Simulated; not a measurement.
# CoHO (singlet): B2PLYP, PBE-QIDH, RKS PBE0, RPA-PBE over vertical spin and charge gaps and displaced geometries, def2-SVP

Aim: run CoHO (singlet) with these functionals over vertical spin and charge gaps and displaced geometries, and hold them against the top wave-function level at the same points.

The runs use an electronic-structure code, Gaussian basis; def2-SVP, all electrons in the functionals, frozen cores in the correlation of double hybrids and RPA.

The runs, in order: B2PLYP, PBE-QIDH, RKS PBE0, RPA-PBE, at charge 0, singlet; charge 0, triplet; charge 1, doublet; displaced geometry v1; displaced geometry v2 (not every functional at every point).

30 further runs of the same task are left out: 2 for a known fault of the program, 18 that didn't finish, 10 set aside as unsound or not needed.

## 1. What is computed

The geometry is a PBE0/def2-TZVP stationary point (not a proven minimum).

3 atoms, charge 0, spin multiplicity 1.

Atoms are counted from 1 here; the program's logs count them from 0.

Bond lengths: Co1–O2 1.717 Å, O2–H3 0.966 Å. Angles: Co1–O2–H3 111.2°.

Geometry (Å):

```xyz
3
charge 0, multiplicity 1
Co    0.0000    0.0162    0.3890
O     0.0000   -0.1078   -1.3236
H     0.0000    0.7651   -1.7364
```

No dispersion term is added.

The geometry shown and the zero of energy belong to the point charge 0, singlet. The yardstick, UCCSD(T), and other wave-function levels (R restricted, U unrestricted, valence and pair active spaces) come from earlier runs.

## 2. B2PLYP, charge 0, singlet

The input, in.yaml:

```yaml
crystal:
  periodic: [false, false, false]
  atoms:
    - {symbol: Co, position_ang: [0.000000, 0.016178, 0.389046]}
    - {symbol: O, position_ang: [0.000000, -0.107788, -1.323644]}
    - {symbol: H, position_ang: [0.000000, 0.765063, -1.736447]}
basis:
  gaussian: {orbitals: def2-SVP}
magnetization: {spin_polarized: true, initial_magnetization: 0}
hamiltonian: {xc: {name: B2PLYP}}
correlation: {electrons: outside_noble_gas}
```

Command:

```
dft run in.yaml --threads 1 --pin off --events-out ev --progress --plain --max-ram 2393MiB
```

The log of the run (excerpt; [...] marks lines left out):

```text
Functional definition: B2PLYP
  name "B2PLYP"
  cite "Grimme, J. Chem. Phys. 124, 034108 (2006) doi:10.1063/1.2148954"
  cite "Becke, Phys. Rev. A 38, 3098 (1988) doi:10.1103/PhysRevA.38.3098"
  cite "Lee, Yang & Parr, Phys. Rev. B 37, 785 (1988) doi:10.1103/PhysRevB.37.785"
[...]
513 factors; integrals over basis functions are off by at most 6.7e-4 eV
[...]
mean field -39667.66727478 eV, -1457.7598846377 hartree, gradient 1.7e-8 eV, S^2 1.748889; 17 other end points of the search recorded, 0 dependent functions left out
10 core orbitals not correlated: weight in the atoms' cores, before any rotation towards them, 1.000 or more for the frozen orbitals, at most 0.000 for the correlated occupied ones
reference -39667.66740087 eV, -1457.7598892715 hartree; 8, 8 occupied and 32, 32 virtual orbitals, 513 factors
second order -12.72051307 eV of doubles, -0.00000000 eV of singles
Total energy: -39671.10193940 eV, -1457.8861062344 hartree
```

It took 1.7 min on 1 thread of AMD EPYC 7R43, shared host.

From the report: ⟨S²⟩ of the determinant 1.749 (pure singlet: 0.00). The determinant is far from a pure spin state, so its energy mixes those of several spin states (harmless only where they are near-degenerate, as at dissociation).

## 3. B2PLYP, charge 0, triplet

in.yaml, as its differences from that of step 2:

```diff
@@ -8,3 +8,3 @@
   gaussian: {orbitals: def2-SVP}
-magnetization: {spin_polarized: true, initial_magnetization: 0}
+magnetization: {spin_polarized: true, initial_magnetization: 2}
 hamiltonian: {xc: {name: B2PLYP}}
```

Same command.

The log of the run (excerpt; [...] marks lines left out):

```text
Functional definition: B2PLYP
  name "B2PLYP"
  cite "Grimme, J. Chem. Phys. 124, 034108 (2006) doi:10.1063/1.2148954"
  cite "Becke, Phys. Rev. A 38, 3098 (1988) doi:10.1103/PhysRevA.38.3098"
  cite "Lee, Yang & Parr, Phys. Rev. B 37, 785 (1988) doi:10.1103/PhysRevB.37.785"
[...]
514 factors; integrals over basis functions are off by at most 6.7e-4 eV
[...]
mean field -39668.85661380 eV, -1457.8035920403 hartree, gradient 1.7e-9 eV, S^2 2.788663; 9 other end points of the search recorded, 0 dependent functions left out
10 core orbitals not correlated: weight in the atoms' cores, before any rotation towards them, 0.999 or more for the frozen orbitals, at most 0.000 for the correlated occupied ones
reference -39668.85673997 eV, -1457.8035966772 hartree; 9, 7 occupied and 31, 33 virtual orbitals, 514 factors
second order -12.15545656 eV of doubles, -0.00000000 eV of singles
Total energy: -39672.13871325 eV, -1457.9242069704 hartree
```

Wall time 32 s (1 thread of AMD EPYC 7R43, shared host).

From the report: ⟨S²⟩ of the determinant 2.789 (pure triplet: 2.00). The determinant is far from a pure spin state, so its energy mixes those of several spin states (harmless only where they are near-degenerate, as at dissociation).

From charge 0, singlet: -1.037 eV.

## 4. B2PLYP, charge 1, doublet

in.yaml, as its differences from that of step 3:

```diff
@@ -8,3 +8,4 @@
   gaussian: {orbitals: def2-SVP}
-magnetization: {spin_polarized: true, initial_magnetization: 2}
+total_charge: 1
+magnetization: {spin_polarized: true, initial_magnetization: 1}
 hamiltonian: {xc: {name: B2PLYP}}
```

Same command.

The log of the run (excerpt; [...] marks lines left out):

```text
Functional definition: B2PLYP
  name "B2PLYP"
  cite "Grimme, J. Chem. Phys. 124, 034108 (2006) doi:10.1063/1.2148954"
  cite "Becke, Phys. Rev. A 38, 3098 (1988) doi:10.1103/PhysRevA.38.3098"
  cite "Lee, Yang & Parr, Phys. Rev. B 37, 785 (1988) doi:10.1103/PhysRevB.37.785"
[...]
513 factors; integrals over basis functions are off by at most 6.7e-4 eV
[...]
mean field -39660.39199158 eV, -1457.4925229115 hartree, gradient 2.5e-6 eV, S^2 1.713310; 7 other end points of the search recorded, 0 dependent functions left out
10 core orbitals not correlated: weight in the atoms' cores, before any rotation towards them, 1.000 or more for the frozen orbitals, at most 0.000 for the correlated occupied ones
reference -39660.39213166 eV, -1457.4925280593 hartree; 8, 7 occupied and 32, 33 virtual orbitals, 513 factors
second order -12.97976213 eV of doubles, -0.00000000 eV of singles
Total energy: -39663.89666744 eV, -1457.6213173736 hartree
```

It took 29 s on 1 thread of AMD EPYC 7R43, shared host.

From the report: ⟨S²⟩ of the determinant 1.713 (pure doublet: 0.75). The determinant is far from a pure spin state, so its energy mixes those of several spin states (harmless only where they are near-degenerate, as at dissociation).

From charge 0, singlet: +7.205 eV.

## 5. B2PLYP, displaced geometry v1

The input, in.yaml:

```yaml
crystal:
  periodic: [false, false, false]
  atoms:
    - {symbol: Co, position_ang: [-0.000450, 0.019006, 0.392110]}
    - {symbol: O, position_ang: [-0.001283, -0.121103, -1.331733]}
    - {symbol: H, position_ang: [0.046681, 0.811058, -1.787150]}
basis:
  gaussian: {orbitals: def2-SVP}
magnetization: {spin_polarized: true, initial_magnetization: 0}
hamiltonian: {xc: {name: B2PLYP}}
correlation: {electrons: outside_noble_gas}
```

Same command.

The log of the run (excerpt; [...] marks lines left out):

```text
Functional definition: B2PLYP
  name "B2PLYP"
  cite "Grimme, J. Chem. Phys. 124, 034108 (2006) doi:10.1063/1.2148954"
  cite "Becke, Phys. Rev. A 38, 3098 (1988) doi:10.1103/PhysRevA.38.3098"
  cite "Lee, Yang & Parr, Phys. Rev. B 37, 785 (1988) doi:10.1103/PhysRevB.37.785"
[...]
512 factors; integrals over basis functions are off by at most 1.7e-3 eV
[...]
mean field -39667.54150168 eV, -1457.7552625614 hartree, gradient 3.9e-8 eV, S^2 1.758550; 12 other end points of the search recorded, 0 dependent functions left out
10 core orbitals not correlated: weight in the atoms' cores, before any rotation towards them, 1.000 or more for the frozen orbitals, at most 0.000 for the correlated occupied ones
reference -39667.54162781 eV, -1457.7552671965 hartree; 8, 8 occupied and 32, 32 virtual orbitals, 512 factors
second order -12.83226579 eV of doubles, -0.00000000 eV of singles
Total energy: -39671.00633957 eV, -1457.8825930054 hartree
```

It took 40 s on 1 thread of AMD EPYC 7R43, shared host.

From the report: ⟨S²⟩ of the determinant 1.759 (pure singlet: 0.00). The determinant is far from a pure spin state, so its energy mixes those of several spin states (harmless only where they are near-degenerate, as at dissociation).

From charge 0, singlet: +0.096 eV.

## 6. B2PLYP, displaced geometry v2

The input, in.yaml:

```yaml
crystal:
  periodic: [false, false, false]
  atoms:
    - {symbol: Co, position_ang: [0.035908, 0.014733, 0.386558]}
    - {symbol: O, position_ang: [-0.128967, -0.100859, -1.314538]}
    - {symbol: H, position_ang: [-0.052346, 0.739568, -1.735521]}
basis:
  gaussian: {orbitals: def2-SVP}
magnetization: {spin_polarized: true, initial_magnetization: 0}
hamiltonian: {xc: {name: B2PLYP}}
correlation: {electrons: outside_noble_gas}
```

The command is unchanged.

The log of the run (excerpt; [...] marks lines left out):

```text
Functional definition: B2PLYP
  name "B2PLYP"
  cite "Grimme, J. Chem. Phys. 124, 034108 (2006) doi:10.1063/1.2148954"
  cite "Becke, Phys. Rev. A 38, 3098 (1988) doi:10.1103/PhysRevA.38.3098"
  cite "Lee, Yang & Parr, Phys. Rev. B 37, 785 (1988) doi:10.1103/PhysRevB.37.785"
[...]
513 factors; integrals over basis functions are off by at most 6.6e-4 eV
[...]
mean field -39667.65893661 eV, -1457.7595782153 hartree, gradient 3.3e-8 eV, S^2 1.747310; 13 other end points of the search recorded, 0 dependent functions left out
10 core orbitals not correlated: weight in the atoms' cores, before any rotation towards them, 1.000 or more for the frozen orbitals, at most 0.000 for the correlated occupied ones
reference -39667.65906268 eV, -1457.7595828484 hartree; 8, 8 occupied and 32, 32 virtual orbitals, 513 factors
second order -12.67696112 eV of doubles, -0.00000000 eV of singles
Total energy: -39671.08184218 eV, -1457.8853676751 hartree
```

Wall time 65 s (1 thread of AMD EPYC 7R43, shared host).

From the report: ⟨S²⟩ of the determinant 1.747 (pure singlet: 0.00). The determinant is far from a pure spin state, so its energy mixes those of several spin states (harmless only where they are near-degenerate, as at dissociation).

From charge 0, singlet: +0.020 eV.

## 7. PBE-QIDH, charge 0, singlet

The input, in.yaml:

```yaml
crystal:
  periodic: [false, false, false]
  atoms:
    - {symbol: Co, position_ang: [0.000000, 0.016178, 0.389046]}
    - {symbol: O, position_ang: [0.000000, -0.107788, -1.323644]}
    - {symbol: H, position_ang: [0.000000, 0.765063, -1.736447]}
basis:
  gaussian: {orbitals: def2-SVP}
magnetization: {spin_polarized: true, initial_magnetization: 0}
hamiltonian: {xc: {name: PBE-QIDH}}
correlation: {electrons: outside_noble_gas}
```

Same command.

The log of the run (excerpt; [...] marks lines left out):

```text
Functional definition: PBE-QIDH
  name "PBE-QIDH"
  cite "Brémond, Sancho-García, Pérez-Jiménez & Adamo, J. Chem. Phys. 141, 031101 (2014) doi:10.1063/1.4890314"
  cite "Perdew, Burke & Ernzerhof, Phys. Rev. Lett. 77, 3865 (1996) doi:10.1103/PhysRevLett.77.3865"
[...]
513 factors; integrals over basis functions are off by at most 6.7e-4 eV
[...]
mean field -39660.22245155 eV, -1457.4862924302 hartree, gradient 2.9e-6 eV, S^2 1.862577; 14 other end points of the search recorded, 0 dependent functions left out
10 core orbitals not correlated: weight in the atoms' cores, before any rotation towards them, 1.000 or more for the frozen orbitals, at most 0.000 for the correlated occupied ones
reference -39660.22246687 eV, -1457.4862929931 hartree; 8, 8 occupied and 32, 32 virtual orbitals, 513 factors
second order -11.18210408 eV of doubles, -0.00000000 eV of singles
Total energy: -39663.94983490 eV, -1457.6232712416 hartree
```

It took 80 s on 1 thread of AMD EPYC 7R43, shared host.

From the report: ⟨S²⟩ of the determinant 1.863 (pure singlet: 0.00). The determinant is far from a pure spin state, so its energy mixes those of several spin states (harmless only where they are near-degenerate, as at dissociation).

## 8. PBE-QIDH, displaced geometry v2

The input, in.yaml:

```yaml
crystal:
  periodic: [false, false, false]
  atoms:
    - {symbol: Co, position_ang: [0.035908, 0.014733, 0.386558]}
    - {symbol: O, position_ang: [-0.128967, -0.100859, -1.314538]}
    - {symbol: H, position_ang: [-0.052346, 0.739568, -1.735521]}
basis:
  gaussian: {orbitals: def2-SVP}
magnetization: {spin_polarized: true, initial_magnetization: 0}
hamiltonian: {xc: {name: PBE-QIDH}}
correlation: {electrons: outside_noble_gas}
```

Same command.

The log of the run (excerpt; [...] marks lines left out):

```text
Functional definition: PBE-QIDH
  name "PBE-QIDH"
  cite "Brémond, Sancho-García, Pérez-Jiménez & Adamo, J. Chem. Phys. 141, 031101 (2014) doi:10.1063/1.4890314"
  cite "Perdew, Burke & Ernzerhof, Phys. Rev. Lett. 77, 3865 (1996) doi:10.1103/PhysRevLett.77.3865"
[...]
513 factors; integrals over basis functions are off by at most 6.6e-4 eV
[...]
mean field -39660.22358873 eV, -1457.4863342209 hartree, gradient 3.0e-6 eV, S^2 1.861368; 15 other end points of the search recorded, 0 dependent functions left out
10 core orbitals not correlated: weight in the atoms' cores, before any rotation towards them, 1.000 or more for the frozen orbitals, at most 0.000 for the correlated occupied ones
reference -39660.22360407 eV, -1457.4863347846 hartree; 8, 8 occupied and 32, 32 virtual orbitals, 513 factors
second order -11.14879994 eV of doubles, -0.00000000 eV of singles
Total energy: -39663.93987072 eV, -1457.6229050649 hartree
```

Wall time 1.7 min (1 thread of AMD EPYC 7R43, shared host).

From the report: ⟨S²⟩ of the determinant 1.861 (pure singlet: 0.00). The determinant is far from a pure spin state, so its energy mixes those of several spin states (harmless only where they are near-degenerate, as at dissociation).

From charge 0, singlet: +0.010 eV.

(Part 1 of 2 ends here.)
